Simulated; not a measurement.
**GaNa+ (quartet): PBE, BLYP, r2SCAN, B97M-V, PBE0, B3LYP, wB97M-V, B2PLYP over vertical gaps between states, def2-QZVPP**

How well do these functionals follow the top wave-function level for GaNa+ (quartet) over vertical gaps between states?

Method: def2-QZVPP, all electrons in the functionals, frozen cores in the correlation of double hybrids and RPA; program: unnamed code, Gaussian basis.

The runs, in order: PBE, BLYP, r2SCAN, B97M-V, PBE0, B3LYP, wB97M-V, B2PLYP, at charge 1, quartet; charge 1, doublet.

4 further runs of the same task are left out: 4 set aside as unsound or not needed.

**1. The system**

The geometry is a PBE0/def2-TZVP stationary point (not a proven minimum). No spin-orbit coupling is included. The filled d shell of Ga may be among the frozen orbitals whatever the setting's name suggests; the logs give the count.

2 atoms, charge 1, spin multiplicity 4.

Atoms are counted from 1 here; the program's logs count them from 0.

No contacts short enough for the rule that draws bonds.

Geometry (Å):

```xyz
2

Ga    0.00000    0.00000    0.00000
Na    0.00000    0.00000    3.39420
```

No dispersion term is added; B97M-V, wB97M-V hold VV10 nonlocal correlation. B3LYP takes the VWN-RPA correlation.

The geometry shown and the zero of energy belong to the point charge 1, quartet. The yardstick, RCCSD(T), and other wave-function levels (R restricted, U unrestricted, valence and pair active spaces) come from earlier runs.

**2. PBE, charge 1, quartet**

Contents of in.yaml:

```yaml
crystal:
  periodic: [false, false, false]
  atoms:
    - {symbol: Ga, position_ang: [0.000000, 0.000000, 0.000000]}
    - {symbol: Na, position_ang: [0.000000, 0.000000, 3.394200]}
basis:
  gaussian: {orbitals: "def2-QZVPP.json"}
total_charge: 1
magnetization: {spin_polarized: true, initial_magnetization: 3}
hamiltonian: {xc: {name: PBE}}
output: {orbitals: {seedname: orbitals}}
```

Run with:

```
dft run in.yaml --threads 1 --pin off --events-out ev --progress --plain --max-ram 2393MiB
```

The program printed:

```text
Functional definition: PBE
  name "PBE"
  cite "Perdew, Burke & Ernzerhof, Phys. Rev. Lett. 77, 3865 (1996) doi:10.1103/PhysRevLett.77.3865"
  parent pbe
  parameter kappa = 0.804
  parameter beta = 0.06672455060314922
  exchange = pbe_x(kappa = kappa, mu = beta*pi^2/3)
  correlation = pbe_c(beta = beta)
852 factors; their error is unknown
mean field evaluation 1: about -56772.8551 eV, gradient 9.4e0 eV
mean field evaluation 2: about -56773.0373 eV, gradient 8.0e0 eV
mean field evaluation 4: about -56773.3622 eV, gradient 2.1e-1 eV
mean field evaluation 8: about -56773.3486 eV, gradient 1.2e-1 eV
mean field evaluation 16: about -56773.3174 eV, gradient 2.8e0 eV
mean field evaluation 32: about -56772.5823 eV, gradient 6.4e-1 eV
mean field -56773.34863911 eV, -2086.3820801295 hartree, gradient 4.3e-6 eV, S^2 3.751376; 6 other end points of the search recorded, 0 dependent functions left out
reference -56773.34869396 eV, -2086.3820821450 hartree; 22, 19 occupied and 125, 128 virtual orbitals, 852 factors
Total energy: -56773.34869396 eV, -2086.3820821450 hartree
```

Run time: 15 s. Hardware: 1 thread of Arm Neoverse V1, shared host; peak memory 0.29 GiB.

From the report: ⟨S²⟩ of the determinant 3.751 (pure quartet: 3.75).

**3. PBE, charge 1, doublet**

in.yaml, as its differences from that of step 2:

```diff
@@ -8,3 +8,3 @@
 total_charge: 1
-magnetization: {spin_polarized: true, initial_magnetization: 3}
+magnetization: {spin_polarized: true, initial_magnetization: 1}
 hamiltonian: {xc: {name: PBE}}
```

Same command.

The program printed:

```text
Functional definition: PBE
  name "PBE"
  cite "Perdew, Burke & Ernzerhof, Phys. Rev. Lett. 77, 3865 (1996) doi:10.1103/PhysRevLett.77.3865"
  parent pbe
  parameter kappa = 0.804
  parameter beta = 0.06672455060314922
  exchange = pbe_x(kappa = kappa, mu = beta*pi^2/3)
  correlation = pbe_c(beta = beta)
852 factors; their error is unknown
mean field evaluation 1: about -56777.7548 eV, gradient 9.5e0 eV
mean field evaluation 2: about -56777.8735 eV, gradient 7.4e0 eV
mean field evaluation 4: about -56778.5414 eV, gradient 6.5e-1 eV
mean field evaluation 8: about -56778.5306 eV, gradient 2.0e-2 eV
mean field evaluation 16: about -56777.4236 eV, gradient 3.8e0 eV
mean field -56778.53062071 eV, -2086.5725144407 hartree, gradient 9.5e-6 eV, S^2 0.752062; 4 other end points of the search recorded, 0 dependent functions left out
reference -56778.53068298 eV, -2086.5725167292 hartree; 21, 20 occupied and 126, 127 virtual orbitals, 852 factors
Total energy: -56778.53068298 eV, -2086.5725167292 hartree
```

It took 11 s on 1 thread of Arm Neoverse V1, shared host; peak memory 0.27 GiB.

From the report: ⟨S²⟩ of the determinant 0.752 (pure doublet: 0.75).

From charge 1, quartet: -500.0 kJ/mol.

**4. BLYP, charge 1, quartet**

in.yaml, as its differences from that of step 3:

```diff
@@ -8,4 +8,3 @@
 total_charge: 1
-magnetization: {spin_polarized: true, initial_magnetization: 1}
-hamiltonian: {xc: {name: PBE}}
-output: {orbitals: {seedname: orbitals}}
+magnetization: {spin_polarized: true, initial_magnetization: 3}
+hamiltonian: {xc: {name: BLYP}}
```

Same command.

The program printed:

```text
Functional definition: BLYP
  name "BLYP"
  cite "Becke, Phys. Rev. A 38, 3098 (1988) doi:10.1103/PhysRevA.38.3098"
  cite "Lee, Yang & Parr, Phys. Rev. B 37, 785 (1988) doi:10.1103/PhysRevB.37.785"
  parameter beta = 0.0042
  parameter a = 0.04918
  parameter b = 0.132
  parameter c = 0.2533
  parameter d = 0.349
  exchange = b88_x(beta = beta)
  correlation = lyp_c(a = a, b = b, c = c, d = d)
852 factors; their error is unknown
mean field evaluation 1: about -56785.7673 eV, gradient 1.1e1 eV
mean field evaluation 2: about -56785.7957 eV, gradient 1.0e1 eV
mean field evaluation 4: about -56786.3534 eV, gradient 2.9e-1 eV
mean field evaluation 8: about -56786.3399 eV, gradient 1.2e-1 eV
mean field evaluation 16: about -56786.3100 eV, gradient 2.7e0 eV
mean field evaluation 32: about -56785.5535 eV, gradient 7.3e-1 eV
mean field -56786.33986770 eV, -2086.8594989743 hartree, gradient 1.5e-5 eV, S^2 3.750849; 6 other end points of the search recorded, 0 dependent functions left out
reference -56786.34019111 eV, -2086.8595108593 hartree; 22, 19 occupied and 125, 128 virtual orbitals, 852 factors
Total energy: -56786.34019111 eV, -2086.8595108593 hartree
```

Wall time 16 s (1 thread of Arm Neoverse V1, shared host); peak memory 0.29 GiB.

From the report: ⟨S²⟩ of the determinant 3.751 (pure quartet: 3.75).

**5. BLYP, charge 1, doublet**

in.yaml, as its differences from that of step 4:

```diff
@@ -8,3 +8,3 @@
 total_charge: 1
-magnetization: {spin_polarized: true, initial_magnetization: 3}
+magnetization: {spin_polarized: true, initial_magnetization: 1}
 hamiltonian: {xc: {name: BLYP}}
```

Same command.

The program printed:

```text
Functional definition: BLYP
  name "BLYP"
  cite "Becke, Phys. Rev. A 38, 3098 (1988) doi:10.1103/PhysRevA.38.3098"
  cite "Lee, Yang & Parr, Phys. Rev. B 37, 785 (1988) doi:10.1103/PhysRevB.37.785"
  parameter beta = 0.0042
  parameter a = 0.04918
  parameter b = 0.132
  parameter c = 0.2533
  parameter d = 0.349
  exchange = b88_x(beta = beta)
  correlation = lyp_c(a = a, b = b, c = c, d = d)
852 factors; their error is unknown
mean field evaluation 1: about -56791.0159 eV, gradient 1.0e1 eV
mean field evaluation 2: about -56790.9303 eV, gradient 8.6e0 eV
mean field evaluation 4: about -56791.9128 eV, gradient 8.3e-1 eV
mean field evaluation 8: about -56791.9028 eV, gradient 2.3e-2 eV
mean field evaluation 16: about -56790.7621 eV, gradient 3.7e0 eV
mean field -56791.90278812 eV, -2087.0639325292 hartree, gradient 2.0e-5 eV, S^2 0.751415; 4 other end points of the search recorded, 0 dependent functions left out
reference -56791.90311443 eV, -2087.0639445206 hartree; 21, 20 occupied and 126, 127 virtual orbitals, 852 factors
Total energy: -56791.90311443 eV, -2087.0639445206 hartree
```

Wall time 13 s (1 thread of Arm Neoverse V1, shared host); peak memory 0.27 GiB.

From the report: ⟨S²⟩ of the determinant 0.751 (pure doublet: 0.75).

From charge 1, quartet: -536.7 kJ/mol.

**6. r2SCAN, charge 1, quartet**

in.yaml, as its differences from that of step 5:

```diff
@@ -8,3 +8,3 @@
 total_charge: 1
-magnetization: {spin_polarized: true, initial_magnetization: 1}
-hamiltonian: {xc: {name: BLYP}}
+magnetization: {spin_polarized: true, initial_magnetization: 3}
+hamiltonian: {xc: {name: r2SCAN}}
```

The command is unchanged.

The program printed:

```text
Functional definition: r2SCAN
  name "r2SCAN"
  cite "Furness, Kaplan, Ning, Perdew & Sun, J. Phys. Chem. Lett. 11, 8208 (2020) doi:10.1021/acs.jpclett.0c02405"
  cite "Furness, Kaplan, Ning, Perdew & Sun, J. Phys. Chem. Lett. 11, 9248 (2020) doi:10.1021/acs.jpclett.0c03077"
  parent r2scan
  parameter k0 = 0.174
  parameter k1 = 0.065
  parameter a1 = 4.9479
  exchange = r2scan_x(k0 = k0, k1 = k1, a1 = a1)
  correlation = r2scan_c
852 factors; their error is unknown
mean field evaluation 1: about -56783.2707 eV, gradient 5.9e0 eV
mean field evaluation 2: about -56783.5341 eV, gradient 3.7e0 eV
mean field evaluation 4: about -56783.6077 eV, gradient 2.4e-1 eV
mean field evaluation 8: about -56783.5924 eV, gradient 1.1e-1 eV
mean field evaluation 16: about -56782.7478 eV, gradient 3.4e0 eV
mean field evaluation 32: about -56782.8801 eV, gradient 6.9e-1 eV
mean field -56783.59241953 eV, -2086.7585321164 hartree, gradient 4.5e-5 eV, S^2 3.752593; 6 other end points of the search recorded, 0 dependent functions left out
reference -56783.59244069 eV, -2086.7585328939 hartree; 22, 19 occupied and 125, 128 virtual orbitals, 852 factors
Total energy: -56783.59244069 eV, -2086.7585328939 hartree
```

It took 33 s on 1 thread of Arm Neoverse V1, shared host; peak memory 0.31 GiB.

From the report: ⟨S²⟩ of the determinant 3.753 (pure quartet: 3.75).

**7. r2SCAN, charge 1, doublet**

in.yaml, as its differences from that of step 6:

```diff
@@ -8,3 +8,3 @@
 total_charge: 1
-magnetization: {spin_polarized: true, initial_magnetization: 3}
+magnetization: {spin_polarized: true, initial_magnetization: 1}
 hamiltonian: {xc: {name: r2SCAN}}
```

Launched as before.

The program printed:

```text
Functional definition: r2SCAN
  name "r2SCAN"
  cite "Furness, Kaplan, Ning, Perdew & Sun, J. Phys. Chem. Lett. 11, 8208 (2020) doi:10.1021/acs.jpclett.0c02405"
  cite "Furness, Kaplan, Ning, Perdew & Sun, J. Phys. Chem. Lett. 11, 9248 (2020) doi:10.1021/acs.jpclett.0c03077"
  parent r2scan
  parameter k0 = 0.174
  parameter k1 = 0.065
  parameter a1 = 4.9479
  exchange = r2scan_x(k0 = k0, k1 = k1, a1 = a1)
  correlation = r2scan_c
852 factors; their error is unknown
mean field evaluation 1: about -56787.6661 eV, gradient 7.7e0 eV
mean field evaluation 2: about -56788.0689 eV, gradient 8.8e0 eV
mean field evaluation 4: about -56788.2836 eV, gradient 3.0e-1 eV
mean field evaluation 8: about -56788.2686 eV, gradient 1.6e-2 eV
mean field evaluation 16: about -56787.2103 eV, gradient 4.1e0 eV
mean field -56788.26864345 eV, -2086.9303801760 hartree, gradient 1.9e-5 eV, S^2 0.757578; 4 other end points of the search recorded, 0 dependent functions left out
reference -56788.26866713 eV, -2086.9303810459 hartree; 21, 20 occupied and 126, 127 virtual orbitals, 852 factors
Total energy: -56788.26866713 eV, -2086.9303810459 hartree
```

It took 26 s on 1 thread of Arm Neoverse V1, shared host; peak memory 0.31 GiB.

From the report: ⟨S²⟩ of the determinant 0.758 (pure doublet: 0.75).

From charge 1, quartet: -451.2 kJ/mol.

**8. B97M-V, charge 1, quartet**

in.yaml, as its differences from that of step 7:

```diff
@@ -8,3 +8,3 @@
 total_charge: 1
-magnetization: {spin_polarized: true, initial_magnetization: 1}
-hamiltonian: {xc: {name: r2SCAN}}
+magnetization: {spin_polarized: true, initial_magnetization: 3}
+hamiltonian: {xc: {name: B97M-V}}
```

The command is unchanged.

The program printed:

```text
Functional definition: B97M-V
  name "B97M-V"
  cite "Mardirossian & Head-Gordon, J. Chem. Phys. 142, 074111 (2015) doi:10.1063/1.4907719"
  cite "Becke, J. Chem. Phys. 107, 8554 (1997) doi:10.1063/1.475007"
  cite "Vydrov & Van Voorhis, J. Chem. Phys. 133, 244103 (2010) doi:10.1063/1.3521275"
  # Of w^i u^j: cxij and so on, Table III.
  parameter cx00 = 1.000
  parameter cx01 = 1.308
  parameter cx02 = 1.901
  parameter cx10 = 0.416
  parameter cx11 = 3.070
  parameter css00 = 1.000
  parameter css02 = -1.855
  parameter css10 = -5.668
  parameter css32 = -20.497
  parameter css42 = -20.364
  parameter cos00 = 1.000
  parameter cos01 = 1.573
  parameter cos03 = -6.298
  parameter cos10 = 2.535
  parameter cos32 = -6.427
  parameter b = 6.0
  parameter c = 0.01
  gx(w, u) = cx00 + cx01*u + cx02*u^2 + (cx10 + cx11*u)*w
  gss(w, u) = css00 + css02*u^2 + css10*w + (css32*w^3 + css42*w^4)*u^2
  gos(w, u) = cos00 + cos01*u + cos03*u^3 + cos10*w + cos32*w^3*u^2
  exchange = spin_sum(e_x_unif_s*gx(b97_w, b97_u_x))
  correlation = spin_sum(e_c_pw_mod_same_spin*gss(b97_w, b97_u_same))
      + integral(e_c_pw_mod_opposite_spin*gos(b97_w_opposite, b97_u_opposite)) + vv10(b, c)
852 factors; their error is unknown
mean field evaluation 1: about -56772.3975 eV, gradient 6.6e0 eV
mean field evaluation 2: about -56772.5913 eV, gradient 7.9e0 eV
mean field evaluation 4: about -56772.9048 eV, gradient 3.4e-1 eV
mean field evaluation 8: about -56772.8927 eV, gradient 1.1e-1 eV
mean field evaluation 16: about -56772.8512 eV, gradient 3.2e0 eV
mean field evaluation 32: about -56772.1849 eV, gradient 6.4e-1 eV
mean field -56772.89267960 eV, -2086.3653239264 hartree, gradient 1.1e-5 eV, S^2 3.751905; 6 other end points of the search recorded, 0 dependent functions left out
reference -56772.89275286 eV, -2086.3653266187 hartree; 22, 19 occupied and 125, 128 virtual orbitals, 852 factors
Total energy: -56772.89275286 eV, -2086.3653266187 hartree
```

It took 60 s on 1 thread of Arm Neoverse V1, shared host; peak memory 0.43 GiB.

From the report: ⟨S²⟩ of the determinant 3.752 (pure quartet: 3.75).

**9. B97M-V, charge 1, doublet**

in.yaml, as its differences from that of step 8:

```diff
@@ -8,3 +8,3 @@
 total_charge: 1
-magnetization: {spin_polarized: true, initial_magnetization: 3}
+magnetization: {spin_polarized: true, initial_magnetization: 1}
 hamiltonian: {xc: {name: B97M-V}}
```

Launched as before.

The program printed:

```text
Functional definition: B97M-V
  name "B97M-V"
  cite "Mardirossian & Head-Gordon, J. Chem. Phys. 142, 074111 (2015) doi:10.1063/1.4907719"
  cite "Becke, J. Chem. Phys. 107, 8554 (1997) doi:10.1063/1.475007"
  cite "Vydrov & Van Voorhis, J. Chem. Phys. 133, 244103 (2010) doi:10.1063/1.3521275"
  # Of w^i u^j: cxij and so on, Table III.
  parameter cx00 = 1.000
  parameter cx01 = 1.308
  parameter cx02 = 1.901
  parameter cx10 = 0.416
  parameter cx11 = 3.070
  parameter css00 = 1.000
  parameter css02 = -1.855
  parameter css10 = -5.668
  parameter css32 = -20.497
  parameter css42 = -20.364
  parameter cos00 = 1.000
  parameter cos01 = 1.573
  parameter cos03 = -6.298
  parameter cos10 = 2.535
  parameter cos32 = -6.427
  parameter b = 6.0
  parameter c = 0.01
  gx(w, u) = cx00 + cx01*u + cx02*u^2 + (cx10 + cx11*u)*w
  gss(w, u) = css00 + css02*u^2 + css10*w + (css32*w^3 + css42*w^4)*u^2
  gos(w, u) = cos00 + cos01*u + cos03*u^3 + cos10*w + cos32*w^3*u^2
  exchange = spin_sum(e_x_unif_s*gx(b97_w, b97_u_x))
  correlation = spin_sum(e_c_pw_mod_same_spin*gss(b97_w, b97_u_same))
      + integral(e_c_pw_mod_opposite_spin*gos(b97_w_opposite, b97_u_opposite)) + vv10(b, c)
852 factors; their error is unknown
mean field evaluation 1: about -56777.4727 eV, gradient 8.4e0 eV
mean field evaluation 2: about -56777.6392 eV, gradient 1.2e1 eV
mean field evaluation 4: about -56778.2401 eV, gradient 3.5e-1 eV
mean field evaluation 8: about -56778.2281 eV, gradient 1.4e-2 eV
mean field evaluation 16: about -56777.2159 eV, gradient 3.8e0 eV
mean field evaluation 32: about -56778.2281 eV, gradient 1.7e-5 eV
mean field -56778.22808559 eV, -2086.5613964801 hartree, gradient 1.7e-5 eV, S^2 0.751714; 4 other end points of the search recorded, 0 dependent functions left out
reference -56778.22816816 eV, -2086.5613995147 hartree; 21, 20 occupied and 126, 127 virtual orbitals, 852 factors
Total energy: -56778.22816816 eV, -2086.5613995147 hartree
```

Wall time 38 s (1 thread of Arm Neoverse V1, shared host); peak memory 0.4 GiB.

From the report: ⟨S²⟩ of the determinant 0.752 (pure doublet: 0.75).

From charge 1, quartet: -514.8 kJ/mol.

**10. PBE0, charge 1, quartet**

in.yaml, as its differences from that of step 9:

```diff
@@ -8,3 +8,4 @@
 total_charge: 1
-magnetization: {spin_polarized: true, initial_magnetization: 1}
-hamiltonian: {xc: {name: B97M-V}}
+magnetization: {spin_polarized: true, initial_magnetization: 3}
+hamiltonian: {xc: {name: PBE0}}
+output: {orbitals: {seedname: orbitals}}
```

Same command.

The program printed:

```text
Functional definition: PBE0
  name "PBE0"
  cite "Adamo & Barone, J. Chem. Phys. 110, 6158 (1999) doi:10.1063/1.478522"
  cite "Perdew, Burke & Ernzerhof, Phys. Rev. Lett. 77, 3865 (1996) doi:10.1103/PhysRevLett.77.3865"
  parent pbe
  parameter a = 0.25
  parameter kappa = 0.804
  parameter beta = 0.06672455060314922
  exchange = (1 - a)*pbe_x(kappa = kappa, mu = beta*pi^2/3) + a*exact_x
  correlation = pbe_c(beta = beta)
919 factors; their error is unknown
mean field evaluation 1: about -56774.6083 eV, gradient 5.3e0 eV
mean field evaluation 2: about -56774.8012 eV, gradient 2.4e0 eV
mean field evaluation 4: about -56774.8234 eV, gradient 2.2e-1 eV
mean field evaluation 8: about -56775.0042 eV, gradient 3.1e-3 eV
mean field evaluation 16: about -56774.5700 eV, gradient 2.8e0 eV
mean field -56775.00420377 eV, -2086.4429210083 hartree, gradient 2.2e-5 eV, S^2 3.751393; 1 other end points of the search recorded, 0 dependent functions left out
reference -56775.00424288 eV, -2086.4429224457 hartree; 22, 19 occupied and 125, 128 virtual orbitals, 919 factors
Total energy: -56775.00424288 eV, -2086.4429224457 hartree
```

It took 7.5 s on 1 thread of Arm Neoverse V1, shared host; peak memory 0.32 GiB.

From the report: ⟨S²⟩ of the determinant 3.751 (pure quartet: 3.75).

**11. PBE0, charge 1, doublet**

in.yaml, as its differences from that of step 10:

```diff
@@ -8,3 +8,3 @@
 total_charge: 1
-magnetization: {spin_polarized: true, initial_magnetization: 3}
+magnetization: {spin_polarized: true, initial_magnetization: 1}
 hamiltonian: {xc: {name: PBE0}}
```

Same command.

The program printed:

```text
Functional definition: PBE0
  name "PBE0"
  cite "Adamo & Barone, J. Chem. Phys. 110, 6158 (1999) doi:10.1063/1.478522"
  cite "Perdew, Burke & Ernzerhof, Phys. Rev. Lett. 77, 3865 (1996) doi:10.1103/PhysRevLett.77.3865"
  parent pbe
  parameter a = 0.25
  parameter kappa = 0.804
  parameter beta = 0.06672455060314922
  exchange = (1 - a)*pbe_x(kappa = kappa, mu = beta*pi^2/3) + a*exact_x
  correlation = pbe_c(beta = beta)
919 factors; their error is unknown
mean field evaluation 1: about -56779.2087 eV, gradient 6.9e0 eV
mean field evaluation 2: about -56779.5485 eV, gradient 7.1e0 eV
mean field evaluation 4: about -56779.6640 eV, gradient 2.3e-1 eV
mean field evaluation 8: about -56779.8453 eV, gradient 3.2e-1 eV
mean field evaluation 16: about -56779.3051 eV, gradient 3.4e0 eV
mean field -56779.84536409 eV, -2086.6208303690 hartree, gradient 3.0e-5 eV, S^2 0.754099; 1 other end points of the search recorded, 0 dependent functions left out
reference -56779.84540758 eV, -2086.6208319672 hartree; 21, 20 occupied and 126, 127 virtual orbitals, 919 factors
Total energy: -56779.84540758 eV, -2086.6208319672 hartree
```

Wall time 8 s (1 thread of Arm Neoverse V1, shared host); peak memory 0.32 GiB.

From the report: ⟨S²⟩ of the determinant 0.754 (pure doublet: 0.75).

From charge 1, quartet: -467.1 kJ/mol.

**12. B3LYP, charge 1, quartet**

in.yaml, as its differences from that of step 11:

```diff
@@ -8,4 +8,3 @@
 total_charge: 1
-magnetization: {spin_polarized: true, initial_magnetization: 1}
-hamiltonian: {xc: {name: PBE0}}
-output: {orbitals: {seedname: orbitals}}
+magnetization: {spin_polarized: true, initial_magnetization: 3}
+hamiltonian: {xc: {name: B3LYP}}
```

The command is unchanged.

The program printed:

```text
Functional definition: B3LYP
  name "B3LYP"
  cite "Stephens, Devlin, Chabalowski & Frisch, J. Phys. Chem. 98, 11623 (1994) doi:10.1021/j100096a001"
  cite "Becke, Phys. Rev. A 38, 3098 (1988) doi:10.1103/PhysRevA.38.3098"
  cite "Lee, Yang & Parr, Phys. Rev. B 37, 785 (1988) doi:10.1103/PhysRevB.37.785"
  cite "Vosko, Wilk & Nusair, Can. J. Phys. 58, 1200 (1980) doi:10.1139/p80-159"
  parameter a0 = 0.2
  parameter ax = 0.72
  parameter ac = 0.81
  exchange = (1 - a0 - ax)*slater_x + ax*b88_x + a0*exact_x
  correlation = (1 - ac)*vwn_rpa_c + ac*lyp_c
914 factors; their error is unknown
mean field evaluation 1: about -56785.6346 eV, gradient 6.4e0 eV
mean field evaluation 2: about -56785.8724 eV, gradient 3.0e0 eV
mean field evaluation 4: about -56785.9186 eV, gradient 2.2e-1 eV
mean field evaluation 8: about -56786.0597 eV, gradient 2.6e-1 eV
mean field evaluation 16: about -56786.0159 eV, gradient 2.8e0 eV
mean field -56786.05974084 eV, -2086.8492045021 hartree, gradient 2.0e-5 eV, S^2 3.750880; 2 other end points of the search recorded, 0 dependent functions left out
reference -56786.05998182 eV, -2086.8492133579 hartree; 22, 19 occupied and 125, 128 virtual orbitals, 914 factors
Total energy: -56786.05998182 eV, -2086.8492133579 hartree
```

Run time: 12 s. Hardware: 1 thread of Arm Neoverse V1, shared host; peak memory 0.32 GiB.

From the report: ⟨S²⟩ of the determinant 3.751 (pure quartet: 3.75).

(Continued in part 2 of 2.)
